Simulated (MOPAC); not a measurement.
# PM7 on HCl: a test of settings, part 2 of 2

Which settings matter? One reference run, then one change at a time; some changes are unwise on purpose.

MOPAC 23.2.5. Earlier steps stand in the parts before.

## 6. Change: method = PM3

run.mop

```
PM3 1SCF GRADIENTS AUX(PRECISION=6) THREADS=1
crystal as a cluster of 2x2x3 conventional cells

H 7.652054 1 -6.816380 1 -3.408341 1
Cl 0.000000 1 -3.408190 1 0.000000 1
H 7.652054 1 -10.224571 1 -0.000000 1
Cl 0.000000 1 -6.816380 1 3.408341 1
H 4.591232 1 -6.816380 1 -3.408341 1
Cl 6.121643 1 -3.408190 1 0.000000 1
H 6.121643 1 -3.408190 1 -3.408341 1
Cl 7.652054 1 0.000000 1 0.000000 1
H 4.591232 1 -10.224571 1 -0.000000 1
Cl 6.121643 1 -6.816380 1 3.408341 1
H 6.121643 1 -6.816380 1 0.000000 1
Cl 7.652054 1 -3.408190 1 3.408341 1
H 7.652054 1 -3.408190 1 0.000000 1
Cl 0.000000 1 -6.816380 1 -3.408341 1
H 7.652054 1 -6.816380 1 3.408341 1
Cl 0.000000 1 -10.224571 1 -0.000000 1
H 1.530411 1 -6.816380 1 -3.408341 1
Cl 3.060822 1 -3.408190 1 0.000000 1
H 3.060822 1 -3.408190 1 -3.408341 1
Cl 4.591232 1 0.000000 1 0.000000 1
H 1.530411 1 -10.224571 1 -0.000000 1
Cl 3.060822 1 -6.816380 1 3.408341 1
H 3.060822 1 -6.816380 1 0.000000 1
Cl 4.591232 1 -3.408190 1 3.408341 1
H 4.591232 1 -3.408190 1 0.000000 1
Cl 6.121643 1 -6.816380 1 -3.408341 1
H 6.121643 1 0.000000 1 0.000000 1
Cl 7.652054 1 -3.408190 1 -3.408341 1
H 4.591232 1 -6.816380 1 3.408341 1
Cl 6.121643 1 -10.224571 1 -0.000000 1
H 6.121643 1 -3.408190 1 3.408341 1
Cl 7.652054 1 -6.816380 1 -0.000000 1
H 0.000000 1 -3.408190 1 -3.408341 1
Cl 1.530411 1 0.000000 1 0.000000 1
H 0.000000 1 -6.816380 1 0.000000 1
Cl 1.530411 1 -3.408190 1 3.408341 1
H 1.530411 1 -3.408190 1 0.000000 1
Cl 3.060822 1 -6.816380 1 -3.408341 1
H 3.060822 1 0.000000 1 0.000000 1
Cl 4.591232 1 -3.408190 1 -3.408341 1
H 1.530411 1 -6.816380 1 3.408341 1
Cl 3.060822 1 -10.224571 1 -0.000000 1
H 3.060822 1 -3.408190 1 3.408341 1
Cl 4.591232 1 -6.816380 1 -0.000000 1
H 0.000000 1 0.000000 1 0.000000 1
Cl 1.530411 1 -3.408190 1 -3.408341 1
H 0.000000 1 -3.408190 1 3.408341 1
Cl 1.530411 1 -6.816380 1 -0.000000 1
Tv 0.000000 1 -6.816380 1 6.816683 1
Tv 0.000000 1 -6.816380 1 -6.816683 1
Tv 9.182465 1 0.000000 1 0.000000 1
```

On the command line:

```bash
$ mopac run.mop
```

Log (excerpt; [...] marks lines left out):

```text
[...]
           Empirical Formula: H24 Cl24  =    48 atoms
[...]
     SCF FIELD WAS ACHIEVED
[...]
                                                       MOPAC v23.2.5 Linux
          FINAL HEAT OF FORMATION =       -484.00792 KCAL/MOL =   -2025.08912 KJ/MOL
          H.o.F. per unit cell    =        -20.16700 KCAL, for 24 unit cells, unit cell = H1 Cl1
          GRADIENT NORM           =         53.79913          =       7.76524 PER ATOM
          IONIZATION POTENTIAL    =         11.269606 EV
          HOMO LUMO ENERGIES (EV) =        -11.270 -1.978
          NO. OF FILLED LEVELS    =         96
          MOLECULAR WEIGHT        =        875.0616         POINT GROUP:  C2h
          VOLUME OF UNIT CELL     =        853.328 CUBIC ANGSTROMS
          DENSITY                 =          1.703 GRAMS/CC
                              A   =          9.640 ANGSTROMS
                              B   =          9.640 ANGSTROMS
                              C   =          9.182 ANGSTROMS
[...]
              NET ATOMIC CHARGES AND DIPOLE CONTRIBUTIONS
  ATOM NO.   TYPE          CHARGE      No. of ELECS.   s-Pop       p-Pop
    1          H           0.483275        0.5167     0.51673
    2         Cl          -0.483510        7.4835     1.94309     5.54042
    3          H           0.483275        0.5167     0.51673
    4         Cl          -0.483510        7.4835     1.94309     5.54042
    5          H           0.482185        0.5178     0.51781
    6         Cl          -0.482731        7.4827     1.94312     5.53961
    7          H           0.482732        0.5173     0.51727
    8         Cl          -0.483510        7.4835     1.94309     5.54042
    9          H           0.482186        0.5178     0.51781
   10         Cl          -0.482731        7.4827     1.94312     5.53961
   11          H           0.482732        0.5173     0.51727
   12         Cl          -0.483510        7.4835     1.94309     5.54042
[...]
 * JOB ENDED NORMALLY *
[...]
```

Wall time 0.85 s (1 thread of Arm Neoverse N1, shared host); peak memory 0.016 GiB.

Totals of another method or basis aren't compared here.

## 7. Change: method = PM8

Changes to run.mop since step 6:

```diff
@@ -1,2 +1,2 @@
-PM3 1SCF GRADIENTS AUX(PRECISION=6) THREADS=1
+PM8 1SCF GRADIENTS AUX(PRECISION=6) THREADS=1
 crystal as a cluster of 2x2x3 conventional cells
```

On the command line:

```bash
$ mopac run.mop
```

Log:

```text
[... start of the log left out ...]
    40        Cl          4.5912     -3.4082     -3.4083
    41         H          1.5304     -6.8164      3.4083
    42        Cl          3.0608    -10.2246     -0.0000
    43         H          3.0608     -3.4082      3.4083
    44        Cl          4.5912     -6.8164     -0.0000
    45         H          0.0000      0.0000      0.0000
    46        Cl          1.5304     -3.4082     -3.4083
    47         H          0.0000     -3.4082      3.4083
    48        Cl          1.5304     -6.8164     -0.0000

 DATA ARE NOT AVAILABLE FOR ELEMENT NO.  1
 DATA ARE NOT AVAILABLE FOR ELEMENT NO. 17

          SOME ELEMENTS HAVE BEEN SPECIFIED FOR WHICH
          NO PARAMETERS ARE AVAILABLE.  CALCULATION STOPPED.

          Parameters for some elements are missing

           Empirical Formula: H24 Cl24  =    48 atoms

 ******************************************************************************
 *                                                                            *
 *     Error and normal termination messages reported in this calculation     *
 *                                                                            *
 * Parameters for some elements are missing                                   *
 * JOB ENDED NORMALLY                                                         *
 *                                                                            *
 ******************************************************************************

 TOTAL JOB TIME:             0.01 SECONDS

 == MOPAC DONE ==
```

It took 0.06 s on 1 thread of Arm Neoverse N1, shared host; peak memory 0.015 GiB.

The program refused the job: «Parameters for some elements are missing».

## 8. Change: cluster = 1x1x1

run.mop

```
PM7 1SCF GRADIENTS AUX(PRECISION=6) THREADS=1
crystal as a cluster of 1x1x1 conventional cells

H 1.530411 1 -3.408190 1 0.000000 1
Cl 0.000000 1 -3.408190 1 -0.000000 1
H 0.000000 1 0.000000 1 0.000000 1
Cl 1.530411 1 0.000000 1 0.000000 1
Tv 0.000000 1 -3.408190 1 3.408341 1
Tv 0.000000 1 -3.408190 1 -3.408341 1
Tv 3.060822 1 0.000000 1 0.000000 1
```

On the command line:

```bash
$ mopac run.mop
```

Log:

```text
[... start of the log left out ...]
     1         H          1.5304     -3.4082      0.0000
     2        Cl          0.0000     -3.4082     -0.0000
     3         H          0.0000      0.0000      0.0000
     4        Cl          1.5304      0.0000      0.0000

 General Reference for PM7:
 "Optimization of Parameters for Semiempirical Methods VI: More Modifications to the
 NDDO Approximations and Re-optimization of Parameters", J. J. P. Stewart, J. Mol. Mod., 1:32, 19 (2013)

           Empirical Formula: H2 Cl2  =     4 atoms

          Translation vector length 1:    4.820 Angstroms
          Translation vector length 2:    4.820 Angstroms
          Translation vector length 3:    3.061 Angstroms

          Distance between faces 1 and 2 is unreasonably small: 3.061 Angstroms, min: 4.000

          One or more translation vectors are unreasonably small
          To over-ride this safety check, add keyword 'GEO-OK'

 ******************************************************************************
 *                                                                            *
 *     Error and normal termination messages reported in this calculation     *
 *                                                                            *
 * One or more translation vectors are unreasonably small                     *
 * JOB ENDED NORMALLY                                                         *
 *                                                                            *
 ******************************************************************************

 TOTAL JOB TIME:             0.01 SECONDS

 == MOPAC DONE ==
```

It took 0.06 s on 1 thread of Arm Neoverse N1, shared host; peak memory 0.015 GiB.

The program refused the job.

## 9. Change: cluster = 3x3x4

run.mop

```
PM7 1SCF GRADIENTS AUX(PRECISION=6) THREADS=1
crystal as a cluster of 3x3x4 conventional cells

H 10.712876 1 -10.224571 1 -6.816683 1
Cl 0.000000 1 -6.816380 1 -3.408341 1
H 10.712876 1 -13.632761 1 -3.408341 1
Cl 0.000000 1 -10.224571 1 -0.000000 1
H 10.712876 1 -17.040951 1 0.000000 1
Cl 0.000000 1 -13.632761 1 3.408341 1
H 7.652054 1 -10.224571 1 -6.816683 1
Cl 9.182465 1 -6.816380 1 -3.408341 1
H 9.182465 1 -6.816380 1 -6.816683 1
Cl 10.712876 1 -3.408190 1 -3.408341 1
[... 133 more atoms ...]
Cl 1.530411 1 -13.632761 1 0.000000 1
Tv 0.000000 1 -10.224571 1 10.225024 1
Tv 0.000000 1 -10.224571 1 -10.225024 1
Tv 12.243286 1 0.000000 1 0.000000 1
```

On the command line:

```bash
$ mopac run.mop
```

Log (excerpt; [...] marks lines left out):

```text
[...]
           Empirical Formula: H72 Cl72  =   144 atoms
[...]
     SCF FIELD WAS ACHIEVED
[...]
                                                       MOPAC v23.2.5 Linux
          FINAL HEAT OF FORMATION =       -698.19976 KCAL/MOL =   -2921.26781 KJ/MOL
          H.o.F. per unit cell    =         -9.69722 KCAL, for 72 unit cells, unit cell = H1 Cl1
          GRADIENT NORM           =         99.97537          =       8.33128 PER ATOM
          IONIZATION POTENTIAL    =         11.814836 EV
          HOMO LUMO ENERGIES (EV) =        -11.815 -2.668
          NO. OF FILLED LEVELS    =        288
          MOLECULAR WEIGHT        =       2625.1848         POINT GROUP:  C1
          VOLUME OF UNIT CELL     =       2559.985 CUBIC ANGSTROMS
          DENSITY                 =          1.703 GRAMS/CC
                              A   =         14.460 ANGSTROMS
                              B   =         14.460 ANGSTROMS
                              C   =         12.243 ANGSTROMS
[...]
              NET ATOMIC CHARGES AND DIPOLE CONTRIBUTIONS
  ATOM NO.   TYPE          CHARGE      No. of ELECS.   s-Pop       p-Pop       d-Pop
    1          H           0.496405        0.5036     0.50359
    2         Cl          -0.496390        7.4964     1.95724     5.53572     0.00343
    3          H           0.496405        0.5036     0.50359
    4         Cl          -0.496390        7.4964     1.95724     5.53572     0.00343
    5          H           0.496405        0.5036     0.50359
    6         Cl          -0.496390        7.4964     1.95724     5.53572     0.00343
    7          H           0.496434        0.5036     0.50357
    8         Cl          -0.496420        7.4964     1.95724     5.53576     0.00343
    9          H           0.496405        0.5036     0.50359
   10         Cl          -0.496391        7.4964     1.95724     5.53573     0.00343
   11          H           0.496434        0.5036     0.50357
   12         Cl          -0.496420        7.4964     1.95724     5.53576     0.00343
[...]
 * JOB ENDED NORMALLY *
[...]
```

Run time: 21 s. Hardware: 1 thread of Arm Neoverse N1, shared host; peak memory 0.14 GiB.

Against the reference run the gap moves by -0.38 eV and the energy by -78.6 meV/atom. Another cluster folds other k-points onto the zone centre, and changes which images the real-space sums reach.

## 10. What moved

What follows sums up all 2 parts.

| change | ends | gap (eV) | energy (meV/atom) | pressure (GPa) | time |
| --- | --- | --- | --- | --- | --- |
| none | converged | 9.52 | 0 | – | 4.7 s |
| method = AM1 | converged | -1.48 | – | – | 0.87 s |
| method = RM1 | converged | -1.87 | – | – | 0.89 s |
| CUTOFP = 40 | refused | – | – | – | 0.07 s |
| method = PM3 | converged | -0.23 | – | – | 0.85 s |
| method = PM8 | refused | – | – | – | 0.06 s |
| cluster = 1x1x1 | refused | – | – | – | 0.06 s |
| cluster = 3x3x4 | converged | -0.38 | -78.6 | – | 21 s |

The first row holds values, the others changes from it. Keys are the program's: temperature in eV (tblite) or K (CP2K), cutoffs in Ry, CUTOFP in Å. cluster = 3x3x4 moves the energy by -78.6 meV/atom. 3 of the 7 changes gave no result. The changed runs test settings; they are no properties of the crystal.
